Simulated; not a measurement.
# C on a Al(111) slab cut from the Fm-3m phase: a line through an energy map

How does the energy of C on a Al(111) slab cut from the Fm-3m phase (3 atoms of substrate and one adsorbate in a 1 × 1 cell) vary with position of C4 along the long diagonal of the hexagonal surface cell, from above Al3, at height of C4 above the plane of Al3 = 1.38 Å?

Program: an electronic-structure code. Level of theory: DFT PBE, scalar-relativistic, plane waves, PAW. These are calculated values, not measurements.

29 further runs of the same task are left out: 29 set aside as unsound or not needed.

**1. The structure to begin with**

It takes space group P3m1 (No. 156, trigonal). The conventional cell has a = 2.857 Å, b = 2.857 Å, c = 21.602 Å, α = 90.00°, β = 90.00°, γ = 120.00°. Al (site symmetry 3m) is surrounded by 9 Al at 2.83 to 2.86 Å. Around Al (site symmetry 3m) lie 12 Al at 2.83 to 2.86 Å. Al (site symmetry 3m) is surrounded by 1 C at 1.38 Å. Around C (site symmetry 3m) lie 1 Al at 1.38 Å.

As a file:

```
CELL_PARAMETERS angstrom
2.85715 0.00000 0.00000
-1.42858 2.47437 0.00000
0.00000 0.00000 21.60164
ATOMIC_POSITIONS crystal
Al 0.66667 0.33333 0.18517
Al 0.33333 0.66667 0.29169
Al 0.00000 0.00000 0.39819
C 0.00000 0.00000 0.46208
```

This is the geometry of the first run shown, built on a cell relaxed beforehand with the same method.

**2. What is varied**

Atoms count from 1 in the order of the input.

C is moved along a line over the surface and along the normal, above a rigid substrate.

- position of C4 along the long diagonal of the hexagonal surface cell, from above Al3: 9 values from 0.00 to 4.40 Å, periodic
- height of C4 above the plane of Al3: 8 values from 0.63 to 3.73 Å

Nothing else is relaxed. Points are written as (first, second).

**3. The run at (0.00 Å, 1.38 Å)**

A dipole layer in the vacuum cancels the field that periodic copies would set up if the slab's two faces differ.

Contents of input.yaml:

```yaml
crystal:
  lattice:
    - [2.8571514048, 0.0, 0.0]
    - [-1.4285757024, 2.474365699, 0.0]
    - [0.0, 0.0, 21.6016424675]
  atoms:
    - { symbol: Al, position: [0.6666666667, 0.3333333333, 0.1851711047] }
    - { symbol: Al, position: [0.3333333333, 0.6666666667, 0.2916873739] }
    - { symbol: Al, position: [0.0, 0.0, 0.3981939096] }
    - { symbol: C, position: [0.0, 0.0, 0.4620779407], spin: 2.0 }
basis:
  ecutwfc: 420
kpoints:
  mp_grid: { grid: [9, 9, 1] }
hamiltonian:
  xc: pbe
scf:
  occupations: { method: gaussian, width: 0.1 }
output:
  forces: true
  eigenvalues: true
  populations: true
magnetization:
  spin_polarized: true
efield:
  axis: 3
  dipole_correction: true
  ramp_width: 0.04
```

Launch:

```
$ dft run input.yaml --threads 1 --pin off --max-ram 3072MiB --backend cpu --events-out ev --progress --plain --runs-dir out
```

The log of the run (excerpt; [...] marks lines left out):

```text
Warning: RAYON_NUM_THREADS=1 ignored (pool sized by the plan → 1); use --threads N
[...]
Pseudopotentials: kind: paw
Pseudopotential: Al, paw, valence charge 3, recommended cutoff 420 eV (normal), Al.paw
Pseudopotential: C, paw, valence charge 4, recommended cutoff 420 eV (normal), C.paw
Functional definition: PBE
[...]
Crystal: 4 atoms, lattice volume = 152.716 Å³
Basis set: ecut = 420 eV, 2989 PW (Γ), exchange–correlation on 40×40×300 points (8 copies of the dense FFT grid, shifted against one another)
Bands: 12, of which v1, the nominal top of the filled ones, is band 7 counted from 1 (6 counted from 0)
Symmetry: 6 space group operations
k-points: 12 of 81 (time reversal used)
[...]
Starting moments: Σ|m| = 2 μB on 1 of 4 sites
[...]
SCF iter   1: F=—  HF=-1855.845166 eV  |F-HF|=—  |Δ(HF+E_count)|=         —  Δρ=5.07e-2 (↑3.76e-2 ↓5.07e-2)  dr2=7.77e1  dr2_m=1.57e-1  M=1.061 μB ∫|m|=1.239 μB  β_m=0.30  ethr=3.10e-3  p=-0.000 e·Å  D=-2.55e-9 V/Å  ΔV_dip=0.00 eV  dr2_dipole=3.12e1  V_vac-E_F(+/−)=8.11/8.11 eV  [...]
spin=Collinear: LDOS preconditioning applied to the charge; magnetization (m = ρ↑ − ρ↓) channel mixes plain (no charge-response kernel on spin).
[...]
spin-set hold released at iteration 8 (site moments contracting): the magnetisation degrees of freedom join the quasi-Newton model from the next iteration; the mixer history was flushed
[...]
SCF converged after 17 iterations
Magnetization: 1.0782 μB (7.0391 up, 5.9609 down)
Absolute magnetization: 1.1294 μB (∫|ρ↑−ρ↓|, with the PAW one-centre terms)
Spin contamination: 0.0924 ħ² per cell (⟨S²⟩ above its minimum at these occupations)
Per-site moments (μB) at R_I (Å): [(0.01372305011292617, 1.167846208030758), (0.015151630704976105, 1.167775720216926), (0.013336591410170061, 0.5692499996720014), (0.3757819305431563, 0.5692499996720014)]
Free energy (F): -1851.896349 eV
[...]
E sigma→0 (E₀):  -1851.890478 eV
Entropy (-TS):   -0.011744 eV (-2.936 meV/atom)
Fermi energy:    -0.562693 eV
Dipole field:    D = -0.122528 V/Å  (p = -0.103408 e·Å, saw-weighted, corrected)
Work function:   Φ+ = 6.7695 eV   Φ− = 4.1227 eV
Levels:          The Fermi level and band energies are counted from a zero that moves with the ramp; work functions are not
[...]
--- Forces (eV/Å), atoms counted from 1 ---
  atom   1  Al    -0.00000000     0.00000000    -0.26458704
  atom   2  Al    -0.00000000     0.00000000     0.16948818
  atom   3  Al     0.00000000     0.00000000   -29.88251979
  atom   4  C     -0.00000000     0.00000000    29.97759851
[...]
--- Band table (eV; the first three rows and the last of 24) ---
  k-point 0 ↑: bands = ["-13.3449", "-10.9269", "-8.6881", "-5.6177", "-3.1861", "-0.6367", "0.8568", "0.8568", "2.5106", "3.9755", "5.3754", "5.9785"]
[...]
--- Löwdin populations: 4 sites ---
  site symbol       q [e]    m [muB]
     0     Al      2.9385     0.0309
     1     Al      2.9999     0.0350
     2     Al      2.5070    -0.0312
     3      C      4.3405     1.0313
  spilling = 0.016467 (of n_electrons = 13.000000)
```

Wall time 9.4 s (1 thread of Intel Xeon Platinum 8259CL at 2.50GHz (Skylake/Cascade Lake), shared host); peak memory 0.41 GiB.

Read from this run: work function 6.77 eV (top face), 4.12 eV (bottom face); dipole along +c -0.103 e·Å per cell.

**4. Grid point (0.55 Å, 1.38 Å)**

input.yaml: that of step 3 with these lines changed.

```diff
@@ -9,3 +9,3 @@
     - { symbol: Al, position: [0.0, 0.0, 0.3981939096] }
-    - { symbol: C, position: [0.0, 0.0, 0.4620779407], spin: 2.0 }
+    - { symbol: C, position: [0.1111111111, -0.1111111111, 0.4620779407], spin: 2.0 }
 basis:
```

Launch:

```
$ dft run input.yaml --threads 1 --pin off --max-ram 3072MiB --backend cpu --events-out ev --progress --plain --runs-dir out
```

The log of the run (excerpt; [...] marks lines left out):

```text
[...]
SCF converged after 19 iterations
Magnetization: 0.6915 μB (6.8458 up, 6.1542 down)
Absolute magnetization: 0.7682 μB (∫|ρ↑−ρ↓|, with the PAW one-centre terms)
Spin contamination: 0.0854 ħ² per cell (⟨S²⟩ above its minimum at these occupations)
Per-site moments (μB) at R_I (Å): [(0.007438573337319103, 1.1678462079908067), (0.005343590935192009, 1.167775720177886), (0.009615975748369214, 0.6127735700609928), (0.2873409397842208, 0.6127735700609928)]
Free energy (F): -1854.749056 eV
[...]
E sigma→0 (E₀):  -1854.741691 eV
Entropy (-TS):   -0.014730 eV (-3.682 meV/atom)
Fermi energy:    -0.651926 eV
Dipole field:    D = -0.142410 V/Å  (p = -0.120188 e·Å, saw-weighted, corrected)
Work function:   Φ+ = 7.1386 eV   Φ− = 4.0623 eV
Levels:          The Fermi level and band energies are counted from a zero that moves with the ramp; work functions are not
[...]
--- Forces (eV/Å), atoms counted from 1 ---
  atom   1  Al    -0.00866673     0.00500374    -0.22044999
  atom   2  Al     0.02627514    -0.01516996     0.07820011
  atom   3  Al    -6.94413438     4.00919785   -16.75473927
  atom   4  C      6.92652641    -3.99903189    16.89697583
[...]
--- Band table (eV; the first three rows and the last of 50) ---
  k-point 0 ↑: bands = ["-13.4079", "-11.0016", "-8.7460", "-5.6773", "-3.1047", "-0.5494", "1.2556", "1.2963", "2.6618", "4.0151", "5.4141", "6.2630"]
[...]
--- Löwdin populations: 4 sites ---
  site symbol       q [e]    m [muB]
     0     Al      2.9429     0.0115
     1     Al      2.9937     0.0133
     2     Al      2.4964    -0.0233
     3      C      4.3610     0.6839
  spilling = 0.015847 (of n_electrons = 13.000000)
```

Wall time 22 s (1 thread of Intel Xeon Platinum 8259CL at 2.50GHz (Skylake/Cascade Lake), shared host); peak memory 0.46 GiB.

Read from this run: work function 7.14 eV (top face), 4.06 eV (bottom face); dipole along +c -0.120 e·Å per cell.

**5. Point (1.10 Å, 1.38 Å)**

input.yaml: that of step 4 with these lines changed.

```diff
@@ -9,3 +9,3 @@
     - { symbol: Al, position: [0.0, 0.0, 0.3981939096] }
-    - { symbol: C, position: [0.1111111111, -0.1111111111, 0.4620779407], spin: 2.0 }
+    - { symbol: C, position: [0.2222222222, -0.2222222222, 0.4620779407], spin: 2.0 }
 basis:
```

Launch:

```
$ dft run input.yaml --threads 1 --pin off --max-ram 3072MiB --backend cpu --events-out ev --progress --plain --runs-dir out
```

The log of the run (excerpt; [...] marks lines left out):

```text
[...]
SCF converged after 19 iterations
Magnetization: 0.3143 μB (6.6572 up, 6.3428 down)
Absolute magnetization: 0.3210 μB (∫|ρ↑−ρ↓|, with the PAW one-centre terms)
Spin contamination: 0.0160 ħ² per cell (⟨S²⟩ above its minimum at these occupations)
Per-site moments (μB) at R_I (Å): [(0.010127303102904613, 1.1678462079908067), (0.008140334883736078, 1.167775720177886), (0.006190413606835847, 0.7278936091775067), (0.14380353172405347, 0.7278936091775067)]
Free energy (F): -1858.212550 eV
[...]
E sigma→0 (E₀):  -1858.205510 eV
Entropy (-TS):   -0.014081 eV (-3.520 meV/atom)
Fermi energy:    -0.538754 eV
Dipole field:    D = -0.142840 V/Å  (p = -0.120551 e·Å, saw-weighted, corrected)
Work function:   Φ+ = 7.0424 eV   Φ− = 3.9569 eV
Levels:          The Fermi level and band energies are counted from a zero that moves with the ramp; work functions are not
[...]
--- Forces (eV/Å), atoms counted from 1 ---
  atom   1  Al    -0.00350190     0.00202182    -0.19041376
  atom   2  Al     0.01883004    -0.01087153     0.02926368
  atom   3  Al    -3.16092008     1.82495806    -1.88696570
  atom   4  C      3.14559214    -1.81610847     2.04811213
[...]
--- Band table (eV; the first three rows and the last of 50) ---
  k-point 0 ↑: bands = ["-13.3074", "-10.9118", "-8.6542", "-5.6060", "-2.8700", "-0.0142", "1.4516", "1.9265", "2.9303", "4.2644", "5.5985", "6.4984"]
[...]
--- Löwdin populations: 4 sites ---
  site symbol       q [e]    m [muB]
     0     Al      2.9509     0.0196
     1     Al      2.9804     0.0134
     2     Al      2.5150     0.0138
     3      C      4.3561     0.2608
  spilling = 0.015213 (of n_electrons = 13.000000)
```

It took 20 s on 1 thread of Intel Xeon Platinum 8259CL at 2.50GHz (Skylake/Cascade Lake), shared host; peak memory 0.46 GiB.

This gives work function 7.04 eV (top face), 3.96 eV (bottom face); dipole along +c -0.121 e·Å per cell.

**6. Point (1.65 Å, 1.38 Å)**

input.yaml: that of step 5 with these lines changed.

```diff
@@ -9,3 +9,3 @@
     - { symbol: Al, position: [0.0, 0.0, 0.3981939096] }
-    - { symbol: C, position: [0.2222222222, -0.2222222222, 0.4620779407], spin: 2.0 }
+    - { symbol: C, position: [0.3333333333, -0.3333333333, 0.4620779407], spin: 2.0 }
 basis:
```

Launch:

```
$ dft run input.yaml --threads 1 --pin off --max-ram 3072MiB --backend cpu --events-out ev --progress --plain --runs-dir out
```

The log of the run (excerpt; [...] marks lines left out):

```text
Warning: RAYON_NUM_THREADS=1 ignored (pool sized by the plan → 1); use --threads N
[...]
[... 4 set-up lines as earlier in the session ...]
[...]
Crystal: 4 atoms, lattice volume = 152.716 Å³
Basis set: ecut = 420 eV, 2989 PW (Γ), exchange–correlation on 40×40×300 points (8 copies of the dense FFT grid, shifted against one another)
Bands: 12, of which v1, the nominal top of the filled ones, is band 7 counted from 1 (6 counted from 0)
[... 1 set-up line as earlier in the session ...]
k-points: 12 of 81 (time reversal used)
[...]
Starting moments: Σ|m| = 2 μB on 1 of 4 sites
[...]
Entropy (-TS):   -0.012628 eV (-3.157 meV/atom)
Fermi energy:    -0.459012 eV
Dipole field:    D = -0.134579 V/Å  (p = -0.113580 e·Å, saw-weighted, corrected)
Work function:   Φ+ = 6.8481 eV   Φ− = 3.9410 eV
Levels:          The Fermi level and band energies are counted from a zero that moves with the ramp; work functions are not
[...]
--- Forces (eV/Å), atoms counted from 1 ---
  atom   1  Al     0.00000000     0.00000000    -0.19526090
  atom   2  Al     0.00000000     0.00000000     0.05497986
  atom   3  Al     0.00000000    -0.00000000     1.57448821
  atom   4  C     -0.00000000     0.00000000    -1.43420524
[...]
--- Band table (eV; the first three rows and the last of 24) ---
  k-point 0 ↑: bands = ["-13.2262", "-10.8271", "-8.5736", "-5.5511", "-2.8046", "0.3114", "1.7051", "1.7051", "2.9984", "4.3686", "5.6448", "6.5434"]
[...]
--- Löwdin populations: 4 sites ---
  site symbol       q [e]    m [muB]
     0     Al      2.9531     0.0122
     1     Al      2.9753     0.0048
     2     Al      2.5261     0.0250
     3      C      4.3500     0.2883
  spilling = 0.015043 (of n_electrons = 13.000000)
```

Wall time 11 s (1 thread of Intel Xeon Platinum 8259CL at 2.50GHz (Skylake/Cascade Lake), shared host); peak memory 0.41 GiB.

From the log: work function 6.85 eV (top face), 3.94 eV (bottom face); dipole along +c -0.114 e·Å per cell.

**7. Point (2.20 Å, 1.38 Å)**

input.yaml: that of step 6 with these lines changed.

```diff
@@ -9,3 +9,3 @@
     - { symbol: Al, position: [0.0, 0.0, 0.3981939096] }
-    - { symbol: C, position: [0.3333333333, -0.3333333333, 0.4620779407], spin: 2.0 }
+    - { symbol: C, position: [0.4444444444, -0.4444444444, 0.4620779407], spin: 2.0 }
 basis:
```

Launch:

```
$ dft run input.yaml --threads 1 --pin off --max-ram 3072MiB --backend cpu --events-out ev --progress --plain --runs-dir out
```

The log of the run (excerpt; [...] marks lines left out):

```text
[...]
WARN: the starting moments were not kept: the SCF closed with an absolute magnetisation of 1.0e-5 μB, where they sum to 2 μB in size (1 site). That is at most 0.1 of that sum. Measured as dr2_m measures the in/out step, that magnetisation stands 3.9e-11 eV from none, at or under the [...]
SCF converged after 24 iterations
Magnetization: -0.0000 μB (6.5000 up, 6.5000 down)
Absolute magnetization: 0.0000 μB (∫|ρ↑−ρ↓|, with the PAW one-centre terms)
Spin contamination: 0.0000 ħ² per cell (⟨S²⟩ above its minimum at these occupations)
Per-site moments (μB) at R_I (Å): [(2.2608822996108357e-7, 1.1678462079908067), (1.6140728440724744e-7, 1.167775720177886), (-1.037877345037229e-7, 0.8271437387105633), (-3.966549844705508e-6, 0.8271437387105633)]
Free energy (F): -1858.824969 eV
[...]
E sigma→0 (E₀):  -1858.816896 eV
Entropy (-TS):   -0.016147 eV (-4.037 meV/atom)
Fermi energy:    -0.487565 eV
Dipole field:    D = -0.138612 V/Å  (p = -0.116983 e·Å, saw-weighted, corrected)
Work function:   Φ+ = 6.9344 eV   Φ− = 3.9402 eV
Levels:          The Fermi level and band energies are counted from a zero that moves with the ramp; work functions are not
[...]
--- Forces (eV/Å), atoms counted from 1 ---
  atom   1  Al    -0.00739389     0.00426886    -0.18356728
  atom   2  Al    -0.01702693     0.00983050     0.02480356
  atom   3  Al     0.33843704    -0.19539672     0.60467538
  atom   4  C     -0.31401688     0.18129773    -0.44591175
[...]
--- Band table (eV; the first three rows and the last of 50) ---
  k-point 0 ↑: bands = ["-13.1655", "-10.8445", "-8.5813", "-5.5417", "-2.7700", "0.2543", "1.3977", "2.3397", "2.9537", "4.3133", "5.6293", "6.5255"]
[...]
--- Löwdin populations: 4 sites ---
  site symbol       q [e]    m [muB]
     0     Al      2.9528     0.0000
     1     Al      2.9769     0.0000
     2     Al      2.5253     0.0000
     3      C      4.3501    -0.0000
  spilling = 0.014990 (of n_electrons = 13.000000)
```

It took 23 s on 1 thread of Intel Xeon Platinum 8259CL at 2.50GHz (Skylake/Cascade Lake), shared host; peak memory 0.46 GiB.

From the log: work function 6.93 eV (top face), 3.94 eV (bottom face); dipole along +c -0.117 e·Å per cell.

**8. Grid point (2.75 Å, 1.38 Å)**

input.yaml: that of step 7 with these lines changed.

```diff
@@ -9,3 +9,3 @@
     - { symbol: Al, position: [0.0, 0.0, 0.3981939096] }
-    - { symbol: C, position: [0.4444444444, -0.4444444444, 0.4620779407], spin: 2.0 }
+    - { symbol: C, position: [0.5555555556, -0.5555555556, 0.4620779407], spin: 2.0 }
 basis:
@@ -22,2 +22,6 @@
   populations: true
+  write_density: true
+  write_potential: true
+  elf: true
+  volumetric_format: npy
 magnetization:
```

Launch:

```
$ dft run input.yaml --threads 1 --pin off --max-ram 3072MiB --backend cpu --events-out ev --progress --plain --runs-dir out
```

The log of the run (excerpt; [...] marks lines left out):

```text
Warning: RAYON_NUM_THREADS=1 ignored (pool sized by the plan → 1); use --threads N
[...]
[... 4 set-up lines as earlier in the session ...]
[...]
Crystal: 4 atoms, lattice volume = 152.716 Å³
Basis set: ecut = 420 eV, 2989 PW (Γ), exchange–correlation on 40×40×300 points (8 copies of the dense FFT grid, shifted against one another)
Bands: 12, of which v1, the nominal top of the filled ones, is band 7 counted from 1 (6 counted from 0)
Symmetry: 2 space group operations
k-points: 25 of 81 (time reversal used)
[...]
Starting moments: Σ|m| = 2 μB on 1 of 4 sites
[...]
SCF iter   1: F=—  HF=-1859.723037 eV  |F-HF|=—  |Δ(HF+E_count)|=         —  Δρ=3.02e-2 (↑1.65e-2 ↓3.02e-2)  dr2=3.10e1  dr2_m=1.34e-1  M=1.187 μB ∫|m|=1.317 μB  β_m=0.30  ethr=3.10e-3  p=-0.000 e·Å  D=-2.55e-9 V/Å  ΔV_dip=0.00 eV  dr2_dipole=1.40e1  V_vac-E_F(+/−)=7.44/7.44 eV  ⟨swp⟩=9.6 [...]
WARN: the starting moments were not kept: the SCF closed with an absolute magnetisation of 9.2e-6 μB, where they sum to 2 μB in size (1 site). That is at most 0.1 of that sum. Measured as dr2_m measures the in/out step, that magnetisation stands 6.0e-12 eV from none, at or under the [...]
Free energy (F): -1858.837285 eV
[...]
E sigma→0 (E₀):  -1858.828484 eV
Entropy (-TS):   -0.017602 eV (-4.400 meV/atom)
Fermi energy:    -0.546901 eV
Dipole field:    D = -0.143134 V/Å  (p = -0.120799 e·Å, saw-weighted, corrected)
Work function:   Φ+ = 7.0622 eV   Φ− = 3.9702 eV
Levels:          The Fermi level and band energies are counted from a zero that moves with the ramp; work functions are not
[...]
--- Forces (eV/Å), atoms counted from 1 ---
  atom   1  Al    -0.02927074     0.01689947    -0.23103191
  atom   2  Al    -0.01712115     0.00988490     0.00155944
  atom   3  Al    -0.31793778     0.18356147     0.53875051
  atom   4  C      0.36432908    -0.21034549    -0.30927712
[...]
--- Band table (eV; the first three rows and the last of 50) ---
  k-point 0 ↑: bands = ["-13.1679", "-10.9104", "-8.6182", "-5.5695", "-2.7821", "0.2211", "1.3936", "2.3344", "2.9232", "4.2909", "5.6386", "6.5732"]
[...]
--- Löwdin populations: 4 sites ---
  site symbol       q [e]    m [muB]
     0     Al      2.9548     0.0000
     1     Al      2.9748     0.0000
     2     Al      2.5294     0.0000
     3      C      4.3494    -0.0000
  spilling = 0.014733 (of n_electrons = 13.000000)
```

Wall time 26 s (1 thread of Intel Xeon Platinum 8259CL at 2.50GHz (Skylake/Cascade Lake), shared host); peak memory 0.46 GiB.

This gives work function 7.06 eV (top face), 3.97 eV (bottom face); dipole along +c -0.121 e·Å per cell.

Per atom:

| atom | Löwdin electrons |
| --- | --- |
| Al1 | 2.95 |
| Al2 | 2.97 |
| Al3 | 2.53 |
| C4 | 4.35 |

The Löwdin counts miss 0.19 of the 13 electrons, which the atomic orbitals do not span, so they are no charges.

Axes a, b and c in the maps are those of this run's conventional cell (a, b, c = 4.949, 2.857, 21.602 Å).

Density in a lattice plane of the grid's cell (edges 4.95 and 21.60 Å, at 0.000 of the third edge), which holds Al and C.

Values in e/Å³, 12 rows by 6 columns:
```
0.00 0.00 0.00 0.00 0.00 0.00
0.00 0.00 0.00 0.00 0.00 0.00
0.00 0.00 0.00 0.00 0.00 0.00
0.00 0.00 0.00 0.00 0.00 0.00
0.00 0.00 0.00 0.00 0.00 0.00
0.05 0.04 0.06 0.43 0.27 0.04
0.09 0.18 0.18 0.47 0.33 0.19
0.21 0.22 0.21 0.18 0.12 0.18
0.12 0.18 0.22 0.22 0.21 0.17
0.17 0.18 0.16 0.20 0.08 0.20
0.01 0.01 0.01 0.01 0.01 0.01
0.00 0.00 0.00 0.00 0.00 0.00
```
Columns run along the first of these edges and rows up along the second, over one cell in 6 and 12 even steps from the bottom left corner. Atoms in the plane (fractional): Al at (0.67, 0.19), Al at (0.33, 0.29), Al at (0.00, 0.40), C at (0.56, 0.46).

ELF in the same plane.

Ten even steps from ' ' (0.00) to '@' (0.92):
```
            
            
            
            
            
            
            
            
      --..  
    ::@@@@  
--::--++**::
..--==**++--
####**==::++
++++::==++**
::++**####++
++**++++..++
****++##==%%
......::--::
            
            
```
Columns run along the first of these edges and rows up along the second, over one cell in 6 and 20 even steps from the bottom left corner. Atoms in the plane (fractional): Al at (0.67, 0.19), Al at (0.33, 0.29), Al at (0.00, 0.40), C at (0.56, 0.46).

Both are smooth fields of the valence electrons: close to the nuclei they are not physical.

Maxima of ELF outside the ion cores: 0.93 beside C, off the lines to its neighbours, 0.8 Å from C; 0.87 on the C–Al line, 0.7 Å from C; 0.77 beside Al, off the lines to its neighbours, 1.0 Å from Al.

(Continued in part 2 of 2.)
